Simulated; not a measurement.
# Tl3S: what changed settings do, part 2 of 2

The task: vary one input for Tl3S at random, run each variation, and where one fails, undo its changes one group at a time.

DFT PBE, scalar-relativistic, plane waves, PAW for the reference; the trials change it, as their inputs show. The steps go on from the part before.

These settings were drawn at random to show what each does; none of the numbers is a converged property of the crystal.

The input of step 2, to which the differences refer:

```yaml
crystal:
  lattice:
    - [-2.35097, 2.35097, 5.142801]
    - [2.35097, -2.35097, 5.142801]
    - [2.35097, 2.35097, -5.142801]
  atoms:
    - { symbol: Tl, position: [0.75, 0.25, 0.5] }
    - { symbol: Tl, position: [0.25, 0.75, 0.5] }
    - { symbol: Tl, position: [0.5, 0.5, 0.0] }
    - { symbol: S, position: [0.0, 0.0, 0.0] }
basis:
  ecutwfc: 420
kpoints:
  mp_grid: { grid: [4, 4, 4] }
hamiltonian:
  xc: pbe
scf:
  occupations: { method: gaussian, width: 0.1 }
output:
  forces: true
  stress: true
  eigenvalues: true
```

### 7 Trial 3

Changes to input.yaml since step 2:

```diff
@@ -17,3 +17,3 @@
 scf:
-  occupations: { method: gaussian, width: 0.1 }
+  occupations: { method: tetrahedron }
 output:
@@ -22 +22,2 @@
   eigenvalues: true
+accuracy: low
```

Started as:

```sh
dft run input.yaml --threads 1 --pin off --max-ram 2048MiB --backend cpu --events-out ev --progress --plain --runs-dir out
```

Output, cut to the lines that bear on the results:

```text
Warning: output.forces, output.stress, relax.cell or npt_langevin: where a Kohn–Sham band that disperses or a degenerate level is filled in part under the method tetrahedron, the forces or the stress that this run publishes need not agree with its energy (scf.occupations.method in the [...]
Warning: RAYON_NUM_THREADS=1 ignored (pool sized by the plan → 1); use --threads N
band count auto-derived: 28 (N_el = 45.0; filled up to band 23; 27 by the electrons, moments and atoms)
[...]
Pseudopotentials: kind: paw
Pseudopotential: Tl, paw, valence charge 13, recommended cutoff 420 eV (normal), Tl.paw
Pseudopotential: S, paw, valence charge 6, recommended cutoff 420 eV (normal), S.paw
Functional definition: PBE
[...]
Crystal: 4 atoms, lattice volume = 113.698 Å³
Basis set: ecut = 420 eV, 2217 PW (Γ), exchange–correlation on 90×90×90 points (8 copies of the dense FFT grid, shifted against one another)
Bands: 28, of which v1, the nominal top of the filled ones, is band 23 counted from 1 (22 counted from 0)
Symmetry: 16 space group operations
[...]
SCF iter   7: F=-35234.973173 eV  HF=-35234.973173 eV  |F-HF|=4.80e-10  |Δ(HF+E_count)|=   8.68e-7  Δρ=2.79e-6  dr2=1.57e-8  ethr=2.22e-10  ⟨swp⟩=4.2  Hψ=1235  notcnv=0
[...]
SCF converged after 7 iterations
Stability not checked: this state was not tested for a lower state beside it, because cold or Methfessel-Paxton smearing, or corrected tetrahedra, fill the levels in a way that the test cannot read (fill_not_monotonic; see scf.lower_state_search)
Free energy (F): -35234.973173 eV
[...]
E sigma→0 (E₀):  -35234.973173 eV
Entropy (-TS):   -0.000622 eV (-0.156 meV/atom)
Fermi energy:    8.508931 eV
[...]
--- Forces (eV/Å), atoms counted from 1 ---
  atom   1  Tl     0.00000000     0.00000000     0.00000000
  atom   2  Tl     0.00000000     0.00000000     0.00000000
  atom   3  Tl    -0.00000000     0.00000000    -0.00000000
  atom   4  S     -0.00000000     0.00000000     0.00000000
[...]
--- Stress (GPa, compression-positive) ---
        0.226874       0.000000      -0.000000
        0.000000       0.226874       0.000000
       -0.000000      -0.000000      -0.195501
  P = ⅓ Tr σ = 0.0861 GPa (0.861 kbar)
--- Band table (eV; the first three rows and the last of 13) ---
[... band rows left out ...]
[...]
```

It took 4.5 s on 1 thread of Arm Neoverse N1, shared host; peak memory 0.4 GiB.

The run converges in 7 SCF iterations on 13 irreducible k-points: energy 18.5 meV per atom below the reference, pressure 0.09 GPa, no gap on the mesh. It warns that forces and stress under tetrahedra may miss the energy's slope.

### 8 Trial 4

Changes to input.yaml since step 2:

```diff
@@ -10,4 +10,6 @@
     - { symbol: S, position: [0.0, 0.0, 0.0] }
+  symmetry: { time_reversal: false }
 basis:
-  ecutwfc: 420
+  ecutwfc: "8 Ha"
+  ecutrho_ratio: 4
 kpoints:
@@ -18,2 +20,3 @@
   occupations: { method: gaussian, width: 0.1 }
+  convergence: { dr2_threshold: "1e-3 eV" }
 output:
@@ -22 +25,3 @@
   eigenvalues: true
+magnetization:
+  spin_polarized: true
```

Started as:

```sh
dft run input.yaml --threads 1 --pin off --max-ram 2048MiB --backend cpu --events-out ev --progress --plain --runs-dir out
```

Output:

```text
Error: inconsistent input (crystal.symmetry.time_reversal, crystal.symmetry.detect): time_reversal: false is refused where crystal.symmetry.detect is not typed false — with detection left on, false cannot take time reversal from the run: detection, or the section that takes its place, decides whether it is kept; type detect: false (a key that needs symmetry detection or time reversal refuses this as the deck is read) to solve every point of the mesh, or of kpoints.list, by itself, or drop time_reversal
```

Wall time 0.02 s (1 thread of Arm Neoverse N1, shared host); peak memory 0.05 GiB.

The program refuses the input.

### 9 Trial 4, with the symmetry keys set back

Changes to input.yaml since step 8:

```diff
@@ -10,3 +10,2 @@
     - { symbol: S, position: [0.0, 0.0, 0.0] }
-  symmetry: { time_reversal: false }
 basis:
```

Started as:

```sh
dft run input.yaml --threads 1 --pin off --max-ram 2048MiB --backend cpu --events-out ev --progress --plain --runs-dir out
```

Output, cut to the lines that bear on the results:

```text
Warning: basis.ecutwfc = 217.691089967904 eV is below the records' recommended 420 eV, and the density's cutoff is lower with it unless basis.ecutrho_ratio is high enough to keep the records' density cutoff: compare with a run at a higher cutoff
Warning: basis.ecutrho_ratio = 4 (ecutrho = 870.764359871616 eV) is below the records' recommended 1680 eV
Warning: scf.convergence.dr2_threshold = 1e-3 eV is looser than this run's default, which is 1e-7 eV or tighter. The error in the forces grows as the threshold's square root, so leave the key out unless less accurate forces are enough
Warning: output.stress: scf.convergence.dr2_threshold = 1e-3 eV is looser than the 4e-10 eV advised for a printed stress (1e-10 eV for each atom of the cell: 4). What an SCF threshold leaves in a stress goes as its square root, and in the free energy as the threshold itself, and one [...]
Warning: RAYON_NUM_THREADS=1 ignored (pool sized by the plan → 1); use --threads N
[...]
Pseudopotentials: kind: paw
Pseudopotential: Tl, paw, valence charge 13, recommended cutoff 420 eV (normal), Tl.paw
Pseudopotential: S, paw, valence charge 6, recommended cutoff 420 eV (normal), S.paw
Functional definition: PBE
[...]
Crystal: 4 atoms, lattice volume = 113.698 Å³
[...]
spin=Collinear: Kerker preconditioning applied to the charge; magnetization (m = ρ↑ − ρ↓) channel mixes plain (no charge-response kernel on spin).
[...]
SCF iter   7: F=-35227.342549 eV  HF=-35227.342558 eV  |F-HF|=9.38e-6  |Δ(HF+E_count)|=   3.51e-5  Δρ=6.89e-5 (↑6.89e-5 ↓6.89e-5)  dr2=5.75e-5  dr2_m=0.00e0  M=0.000 μB ∫|m|=0.000 μB  ethr=3.46e-7  ⟨swp⟩=4.9  Hψ=1061  notcnv=0
[...]
SCF converged after 7 iterations
Magnetization: 0.0000 μB (22.5000 up, 22.5000 down)
Absolute magnetization: 0.0000 μB (∫|ρ↑−ρ↓|)
Spin contamination: 0.0000 ħ² per cell (⟨S²⟩ above its minimum at these occupations)
Per-site moments (μB) at R_I (Å): [(0.0, 1.371469134227063), (0.0, 1.371469134227063), (0.0, 1.3714691342270633), (0.0, 1.3714691342270633)]
Free energy (F): -35227.342549 eV
[...]
E sigma→0 (E₀):  -35227.337703 eV
Entropy (-TS):   -0.009692 eV (-2.423 meV/atom)
Fermi energy:    8.439093 eV
[...]
--- Forces (eV/Å), atoms counted from 1 ---
  atom   1  Tl     0.00000000    -0.00000000     0.00000000
  atom   2  Tl     0.00000000    -0.00000000     0.00000000
  atom   3  Tl    -0.00000000     0.00000000     0.00000000
  atom   4  S     -0.00000000     0.00000000     0.00000000
[...]
--- Stress (GPa, compression-positive) ---
       -0.213155      -0.000000       0.000000
       -0.000000      -0.213155       0.000000
        0.000000       0.000000      -0.972566
  P = ⅓ Tr σ = -0.4663 GPa (-4.663 kbar)
--- Band table (eV; the first three rows and the last of 26) ---
[... band rows left out ...]
[...]
```

Run time: 3.4 s. Hardware: 1 thread of Arm Neoverse N1, shared host; peak memory 0.31 GiB.

The run converges in 7 SCF iterations on 13 irreducible k-points: energy 1.89 eV per atom above the reference, pressure -0.47 GPa, no gap on the mesh, cell moment 0.00 μB. It warns that the cutoff lies under the recommended one; that the SCF threshold is loose for the forces; that no starting moments were given; that the state wasn't tested for a lower one; that the typed SCF threshold is loose for the stress.

### 10 Trial 5

Changes to input.yaml since step 2:

```diff
@@ -2,5 +2,5 @@
   lattice:
-    - [-2.35097, 2.35097, 5.142801]
-    - [2.35097, -2.35097, 5.142801]
-    - [2.35097, 2.35097, -5.142801]
+    - [-2.3264211972, 2.3264211972, 5.0890999288]
+    - [2.3264211972, -2.3264211972, 5.0890999288]
+    - [2.3264211972, 2.3264211972, -5.0890999288]
   atoms:
@@ -18,2 +18,5 @@
   occupations: { method: gaussian, width: 0.1 }
+  lower_state_search: "off"
+  max_iterations: 100
+  max_iter: 91
 output:
```

Started as:

```sh
dft run input.yaml --threads 1 --pin off --max-ram 2048MiB --backend cpu --events-out ev --progress --plain --runs-dir out
```

Output:

```text
Error: YAML parse error: error: line 20 column 3: unknown field `max_iterations`, expected one of max_iter, algorithm, n_extra_bands, self_checks, convergence, lower_state_search, omitted_lower_state_checks, lower_solution_reach, mixing, occupations, eigensolver, initial_density, exx
  --> <input>:20:3
   |
18 |   occupations: { method: gaussian, width: 0.1 }
19 |   lower_state_search: "off"
20 |   max_iterations: 100
   |   ^ unknown field `max_iterations`, expected one of max_iter, algorithm, n_extra_bands, self_checks, convergence, lower_state_search, omitted_lower_state_checks, lower_solution_reach, mixing, occupations, eigensolver, initial_density, exx
21 |   max_iter: 91
22 | output:
   |
```

It took 0.02 s on 1 thread of Arm Neoverse N1, shared host; peak memory 0.05 GiB.

The program refuses the input.

### 11 Trial 5, without the unknown key

Changes to input.yaml since step 10:

```diff
@@ -19,3 +19,2 @@
   lower_state_search: "off"
-  max_iterations: 100
   max_iter: 91
```

Started as:

```sh
dft run input.yaml --threads 1 --pin off --max-ram 2048MiB --backend cpu --events-out ev --progress --plain --runs-dir out
```

Output, cut to the lines that bear on the results:

```text
Warning: RAYON_NUM_THREADS=1 ignored (pool sized by the plan → 1); use --threads N
[...]
Pseudopotentials: kind: paw
Pseudopotential: Tl, paw, valence charge 13, recommended cutoff 420 eV (normal), Tl.paw
Pseudopotential: S, paw, valence charge 6, recommended cutoff 420 eV (normal), S.paw
Functional definition: PBE
[...]
Crystal: 4 atoms, lattice volume = 110.174 Å³
Basis set: ecut = 420 eV, 2137 PW (Γ), exchange–correlation on 90×90×90 points (8 copies of the dense FFT grid, shifted against one another)
Bands: 27, of which v1, the nominal top of the filled ones, is band 23 counted from 1 (22 counted from 0)
Symmetry: 16 space group operations
Space group: I4/mmm (ITA 139), of the structure as read, at distance tolerance 4.8e-5 Å
k-points: 13 of 64
[...]
SCF iter   1: F=—  HF=-35234.894269 eV  |F-HF|=—  |Δ(HF+E_count)|=         —  Δρ=1.42e-3  dr2=5.69e-3  ethr=1.77e-3  ⟨swp⟩=6.0  Hψ=1550  notcnv=0
[...]
SCF iter   6: F=-35234.890388 eV  HF=-35234.890388 eV  |F-HF|=4.23e-9  |Δ(HF+E_count)|=   1.40e-7  Δρ=2.46e-6  dr2=8.29e-9  ethr=2.22e-10  ⟨swp⟩=6.1  Hψ=1366  notcnv=0
[...]
SCF converged after 6 iterations
Free energy (F): -35234.890388 eV
[...]
E sigma→0 (E₀):  -35234.886101 eV
Entropy (-TS):   -0.008575 eV (-2.144 meV/atom)
Fermi energy:    8.804343 eV
[...]
--- Forces (eV/Å), atoms counted from 1 ---
  atom   1  Tl     0.00000000     0.00000000     0.00000000
  atom   2  Tl    -0.00000000     0.00000000     0.00000000
  atom   3  Tl     0.00000000     0.00000000     0.00000000
  atom   4  S     -0.00000000     0.00000000    -0.00000000
[...]
--- Stress (GPa, compression-positive) ---
        1.428505       0.000000       0.000000
        0.000000       1.428505       0.000000
        0.000000      -0.000000       0.605465
  P = ⅓ Tr σ = 1.1542 GPa (11.542 kbar)
--- Band table (eV; the first three rows and the last of 13) ---
[... band rows left out ...]
[...]
```

Wall time 4.3 s (1 thread of Arm Neoverse N1, shared host); peak memory 0.4 GiB.

The run converges in 6 SCF iterations on 13 irreducible k-points: energy 3.22 meV per atom above the reference, pressure 1.15 GPa, no gap on the mesh.

### 12 Summary of the trials

This closing draws on all 2 parts.

```
trial                                                                                                                   keys drawn  first outcome                       set back  last run, energy against the reference (per atom)  its CPU time
    1  the structure, the dispersion correction, the wavefunction cutoff, the SCF limits, the k-points, the solver, the functional  not converged  the structure, the SCF limits                                                n/a         5.2 s
    2                  the Hubbard term, the wavefunction cutoff, the k-points, the occupations, the symmetry keys, the functional      converged                           none                                                n/a         1.9 s
    3                                                                                  the occupations, the grid and accuracy keys      converged                           none                                          -18.5 meV         4.5 s
    4                            the wavefunction cutoff, the SCF limits, the density cutoff, the spin settings, the symmetry keys        refused              the symmetry keys                                            1.89 eV         3.4 s
    5                                                                   the structure, the search for lower states, an unknown key        refused                 an unknown key                                           3.22 meV         4.3 s
```

Of the 5 drawn inputs in this table 2 converged at once. Energies (at zero smearing) are compared only where functional, U, dispersion, potentials, charge, fields and number of atoms are the reference's. Settings here are deliberately varied, not converged.
